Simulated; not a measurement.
**MoO₂ (singlet): wave-function methods side by side, def2-SVP**

Aim: climb from Hartree-Fock through coupled cluster and multireference methods for MoO₂ (singlet) at one geometry and basis, and see what each rung misses.

The runs use an electronic-structure code, Gaussian basis; def2-SVP, core rule «outside noble gas», up to 6 orbitals frozen.

Plan: UHF; CCSD(T) on RHF; CCSD(T) on UHF; CISD; CCSDT(Q) on RHF; CASSCF and NEVPT2, 8 electrons in 8 orbitals.

4 further runs of the same task are left out: 1 that didn't finish, 3 set aside as unsound or not needed.

## 1. What is computed

The geometry is a PBE0/def2-TZVP stationary point (not a proven minimum). No spin-orbit coupling is included. Elements past krypton take def2 core potentials.

3 atoms, charge 0, spin multiplicity 1.

Atoms are counted from 1 here; the program's logs count them from 0.

Bond lengths: Mo1–O2 1.663 Å, Mo1–O3 1.663 Å. Angles: O2–Mo1–O3 104.6°.

In the tables R marks a restricted determinant and U an unrestricted one; 'frontier' is the active space of 8 electrons in 8 orbitals; energies count from the table's Hartree-Fock row.

## 2. UHF

in.yaml

```yaml
crystal:
  periodic: [false, false, false]
  atoms:
    - {symbol: Mo, position_ang: [0.000000, -0.254326, 0.000000]}
    - {symbol: O, position_ang: [0.000000, 0.762530, -1.315531]}
    - {symbol: O, position_ang: [0.000000, 0.762530, 1.315531]}
basis:
  gaussian: {orbitals: def2-SVP}
magnetization: {spin_polarized: true, initial_magnetization: 0}
hamiltonian: {xc: hf}
output: {orbitals: {seedname: orbitals}}
```

Command:

```bash
dft run in.yaml --threads 1 --pin off --events-out ev --progress --plain --max-ram 2393MiB
```

Standard output, shortened:

```text
Functional definition: HF
  name "HF"
  cite "Fock, Z. Phys. 61, 126 (1930) doi:10.1007/BF01340294"
  parent pbe
[...]
587 factors; integrals over basis functions are off by at most 7.4e-4 eV
[...]
mean field -5906.38807292 eV, -217.0557581862 hartree, gradient 1.6e-5 eV, S^2 1.012820; 9 other end points of the search recorded, 0 dependent functions left out
reference -5906.38807292 eV, -217.0557581862 hartree; 15, 15 occupied and 44, 44 virtual orbitals, 587 factors
Total energy: -5906.38807292 eV, -217.0557581862 hartree
```

Run time: 4.1 s. Hardware: 1 thread of Arm Neoverse V2, shared host.

From the report: ⟨S²⟩ of the determinant 1.013 (pure singlet: 0.00). The determinant is far from a pure spin state, so its energy mixes those of several spin states (harmless only where they are near-degenerate, as at dissociation).

The unrestricted solution breaks the spin symmetry, so the restricted determinant is unstable here.

## 3. CCSD(T) on RHF

in.yaml, as its differences from that of step 2:

```diff
@@ -8,4 +8,3 @@
   gaussian: {orbitals: def2-SVP}
-magnetization: {spin_polarized: true, initial_magnetization: 0}
-hamiltonian: {xc: hf}
-output: {orbitals: {seedname: orbitals}}
+magnetization: {spin_polarized: false}
+correlation: {method: ccsd_t, electrons: outside_noble_gas}
```

Launched as before.

Standard output, shortened:

```text
Functional definition: HF
  name "HF"
  cite "Fock, Z. Phys. 61, 126 (1930) doi:10.1007/BF01340294"
  parent pbe
[...]
587 factors; integrals over basis functions are off by at most 7.4e-4 eV
[...]
mean field -5905.42009441 eV, -217.0201856321 hartree, gradient 3.1e-6 eV, S^2 0.000000; 12 other end points of the search recorded, 0 dependent functions left out; unrestricted orbitals would lower it
determinant -5905.42009441 eV, -217.0201856321 hartree, with singles and doubles -5921.24564646 eV, -217.6017639430 hartree
determinant -5905.12911308 eV, -217.0094922656 hartree, with singles and doubles -5920.36993184 eV, -217.5695820242 hartree
6 core orbitals not correlated: weight in the atoms' cores, before any rotation towards them, 0.977 or more for the frozen orbitals, at most 0.018 for the correlated occupied ones
reference -5905.42009441 eV, -217.0201856321 hartree; 9, 9 occupied and 44, 44 virtual orbitals, 587 factors
second order -17.23714429 eV of doubles, -0.00000000 eV of singles
cycle   1  -15.86677372 eV  change   -4.1e-2 eV  update   2.9e-2
[...]
cycle  14  -15.96755231 eV  change    1.3e-5 eV  update   1.0e-5
perturbative correction -1.24961025 eV, -0.0459223297 hartree
Total energy: -5922.63725697 eV, -217.6529046860 hartree
```

It took 3.9 s on 1 thread of Arm Neoverse V2, shared host.

From the report: correlation -17.2172 eV; T1 0.100; largest double amplitude 0.18.

## 4. CCSD(T) on UHF

in.yaml, as its differences from that of step 3:

```diff
@@ -8,3 +8,3 @@
   gaussian: {orbitals: def2-SVP}
-magnetization: {spin_polarized: false}
+magnetization: {spin_polarized: true, initial_magnetization: 0}
 correlation: {method: ccsd_t, electrons: outside_noble_gas}
```

The command is unchanged.

Standard output, shortened:

```text
Functional definition: HF
  name "HF"
  cite "Fock, Z. Phys. 61, 126 (1930) doi:10.1007/BF01340294"
  parent pbe
[...]
587 factors; integrals over basis functions are off by at most 7.4e-4 eV
[...]
mean field -5906.38807292 eV, -217.0557581862 hartree, gradient 2.3e-6 eV, S^2 1.012820; 39 other end points of the search recorded, 0 dependent functions left out
determinant -5906.38807292 eV, -217.0557581862 hartree, with singles and doubles -5921.68487487 eV, -217.6179052893 hartree
determinant -5906.16749092 eV, -217.0476519474 hartree, with singles and doubles -5921.38290718 eV, -217.6068081814 hartree
determinant -5905.95853135 eV, -217.0399728248 hartree, with singles and doubles -5921.25722347 eV, -217.6021893901 hartree
determinant -5905.76418461 eV, -217.0328307138 hartree, with singles and doubles -5921.33361333 eV, -217.6049966657 hartree
[...]
determinant -5905.76418461 eV, -217.0328307138 hartree, with singles and doubles -5921.39734164 eV, -217.6073386381 hartree
determinant -5905.42009441 eV, -217.0201856321 hartree, with singles and doubles -5921.25301260 eV, -217.6020346436 hartree
determinant -5905.12911308 eV, -217.0094922656 hartree, with singles and doubles -5920.37273311 eV, -217.5696849691 hartree
6 core orbitals not correlated: weight in the atoms' cores, before any rotation towards them, 0.976 or more for the frozen orbitals, at most 0.018 for the correlated occupied ones
reference -5906.38807292 eV, -217.0557581862 hartree; 9, 9 occupied and 44, 44 virtual orbitals, 587 factors
second order -16.61671286 eV of doubles, -0.00000000 eV of singles
cycle   1  -15.33667019 eV  change    4.3e-6 eV  update   4.1e-6
perturbative correction -1.05669236 eV, -0.0388327280 hartree
WARN: the results are in doubt because among natural orbitals full CI differs from the method by +0.467 eV
Total energy: -5922.78143547 eV, -217.6582031481 hartree
In doubt: among natural orbitals full CI differs from the method by +0.467 eV
```

It took 68 s on 1 thread of Arm Neoverse V2, shared host; peak memory 0.25 GiB.

From the report: ⟨S²⟩ of the determinant 1.013 (pure singlet: 0.00); correlation -16.3934 eV; T1 0.056; largest double amplitude 0.06. The determinant is far from a pure spin state, so its energy mixes those of several spin states (harmless only where they are near-degenerate, as at dissociation). Mind the lines of doubt at the end of the log.

## 5. CISD

in.yaml, as its differences from that of step 4:

```diff
@@ -8,3 +8,2 @@
   gaussian: {orbitals: def2-SVP}
-magnetization: {spin_polarized: true, initial_magnetization: 0}
-correlation: {method: ccsd_t, electrons: outside_noble_gas}
+correlation: {active_space: {ras: {orbitals: [9, 0, 44], electrons: 18, max_holes: 2, max_particles: 2}, fixed_orbitals: true}}
```

Launched as before.

Standard output:

```text
Functional definition: HF
  name "HF"
  cite "Fock, Z. Phys. 61, 126 (1930) doi:10.1007/BF01340294"
  parent pbe
  exchange = exact_x
  correlation = 0
587 factors; integrals over basis functions are off by at most 7.4e-4 eV
mean field evaluation 1: about -5893.4891 eV, gradient 7.3e1 eV
mean field evaluation 2: about -5893.5044 eV, gradient 7.3e1 eV
mean field evaluation 4: about -5905.0692 eV, gradient 6.2e0 eV
mean field evaluation 8: about -5905.3660 eV, gradient 6.4e-1 eV
mean field evaluation 16: about -5905.4201 eV, gradient 2.2e-4 eV
mean field evaluation 32: about -5904.6991 eV, gradient 6.0e0 eV
mean field evaluation 64: about -5905.2344 eV, gradient 5.8e-1 eV
mean field evaluation 96: about -5905.1291 eV, gradient 4.6e-4 eV
mean field evaluation 128: about -5905.4199 eV, gradient 6.7e-2 eV
mean field -5905.42009441 eV, -217.0201856321 hartree, gradient 3.1e-6 eV, S^2 0.000000; 12 other end points of the search recorded, 0 dependent functions left out
reference -5905.42009441 eV, -217.0201856321 hartree; 15, 15 occupied and 44, 44 virtual orbitals, 587 factors
state -5919.02063521 eV, -217.5199962877 hartree
Total energy: -5919.02063521 eV, -217.5199962877 hartree
```

Run time: 4.5 s. Hardware: 1 thread of Arm Neoverse V2, shared host.

From the report: 58,037 determinants.

## 6. CCSDT(Q) on RHF

in.yaml, as its differences from that of step 5:

```diff
@@ -8,2 +8,3 @@
   gaussian: {orbitals: def2-SVP}
-correlation: {active_space: {ras: {orbitals: [9, 0, 44], electrons: 18, max_holes: 2, max_particles: 2}, fixed_orbitals: true}}
+magnetization: {spin_polarized: false}
+correlation: {method: ccsdt_q, electrons: outside_noble_gas}
```

Launched as before.

Standard output, shortened:

```text
Functional definition: HF
  name "HF"
  cite "Fock, Z. Phys. 61, 126 (1930) doi:10.1007/BF01340294"
  parent pbe
[...]
1044 factors; integrals over basis functions are off by at most 9.6e-8 eV
[...]
mean field -5905.42025963 eV, -217.0201917037 hartree, gradient 2.2e-6 eV, S^2 0.000000; 12 other end points of the search recorded, 0 dependent functions left out; unrestricted orbitals would lower it
determinant -5905.42025963 eV, -217.0201917037 hartree, with singles and doubles -5921.24581569 eV, -217.6017701619 hartree
determinant -5905.12928387 eV, -217.0094985420 hartree, with singles and doubles -5920.37012274 eV, -217.5695890396 hartree
6 core orbitals not correlated: weight in the atoms' cores, before any rotation towards them, 0.977 or more for the frozen orbitals, at most 0.018 for the correlated occupied ones
reference -5905.42025963 eV, -217.0201917037 hartree; 9, 9 occupied and 44, 44 virtual orbitals, 1044 factors
second order -17.23717163 eV of doubles, -0.00000000 eV of singles
cycle   1  -13.79913099 eV  change     3.4e0 eV  update   3.6e-1
[...]
cycle  37  -17.15770571 eV  change   -1.4e-6 eV  update   6.1e-7
perturbative correction -0.17201737 eV, -0.0063215217 hartree
Total energy: -5922.74998270 eV, -217.6570472801 hartree
```

Run time: 91 s. Hardware: 1 thread of Arm Neoverse V2, shared host; peak memory 0.66 GiB.

From the report: correlation -17.3297 eV; T1 0.106; largest double amplitude 0.29.

## 7. CASSCF and NEVPT2, 8 electrons in 8 orbitals

in.yaml, as its differences from that of step 6:

```diff
@@ -8,3 +8,2 @@
   gaussian: {orbitals: def2-SVP}
-magnetization: {spin_polarized: false}
-correlation: {method: ccsdt_q, electrons: outside_noble_gas}
+correlation: {method: sc_nevpt2, electrons: outside_noble_gas, active_space: {window: {electrons: 8, orbitals: 8}}}
```

The command is unchanged.

Standard output, shortened:

```text
Functional definition: HF
  name "HF"
  cite "Fock, Z. Phys. 61, 126 (1930) doi:10.1007/BF01340294"
  parent pbe
[...]
587 factors; integrals over basis functions are off by at most 7.4e-4 eV
[...]
mean field -5905.42009441 eV, -217.0201856321 hartree, gradient 3.1e-6 eV, S^2 0.000000; 12 other end points of the search recorded, 0 dependent functions left out; unrestricted orbitals would lower it
reference -5905.42009441 eV, -217.0201856321 hartree; 15, 15 occupied and 44, 44 virtual orbitals, 587 factors
state -5910.19753331 eV, -217.1957532732 hartree
state -5910.19753331 eV, -217.1957532732 hartree; corrected -5921.37003018 eV, -217.6063349604 hartree
Total energy: -5921.37003018 eV, -217.6063349604 hartree
```

It took 17 s on 1 thread of Arm Neoverse V2, shared host.

From the report: 1,252 determinants; active occupations 1.94, 1.94, 1.92, 1.92, 0.08, 0.07, 0.06, 0.06.

## 8. Misses and costs

No level here is safe as a reference; RCCSDT(Q) serves as a yardstick only. Rows without a time come out of other runs: HF, MP2 and CCSD of CCSD(T), CCSDT of CCSDT(Q), CASSCF and MRCISD of the multireference runs.

Differences are taken before rounding.

| method | energy from the lowest RHF (kcal/mol) | from RCCSDT(Q) (kcal/mol) | time |
| --- | --- | --- | --- |
| RHF | 0.00 | +399.64 |  |
| UHF | -22.32 | +377.31 |  |
| RMP2 | -397.50 | +2.14 |  |
| UMP2 | -405.51 | -5.88 |  |
| RCCSD | -368.22 | +31.42 |  |
| UCCSD | -375.99 | +23.64 |  |
| RCCSD(T) | -397.04 | +2.60 | 3.9 s |
| UCCSD(T) | -400.36 | -0.73 | 68 s |
| RCCSDT | -395.67 | +3.97 |  |
| RCCSDT(Q) | -399.64 | 0 | 91 s |
| CASSCF frontier | -110.17 | +289.47 |  |
| NEVPT2 frontier | -367.81 | +31.82 | 17 s |

Not comparable, so not listed: CISD (they don't share determinant, frozen orbitals or solution with the rows shown, or repeat one).


## 9. Results

| quantity | value |
| --- | --- |
| RCCSDT(Q) below the RHF energy | -17.3299 eV |
| RMP2 from RCCSDT(Q) | +2.14 kcal/mol |
| UMP2 from RCCSDT(Q) | -5.88 kcal/mol |
| RCCSD from RCCSDT(Q) | +31.42 kcal/mol |
| RCCSD(T) from RCCSDT(Q) | +2.60 kcal/mol |
| UCCSD(T) from RCCSDT(Q) | -0.73 kcal/mol |
| NEVPT2 frontier from RCCSDT(Q) | +31.82 kcal/mol |
| T1 diagnostic | 0.100 |

In words: RCCSD(T) lands +2.60 kcal/mol from the yardstick (0.7 % of the correlation energy). CCSD(T) misses by +2.60 kcal/mol on the restricted determinant and by -0.73 kcal/mol on the unrestricted one; the two need not hold the same state or core. Warnings: restricted reference is unstable; spin contamination; large T1 diagnostic.
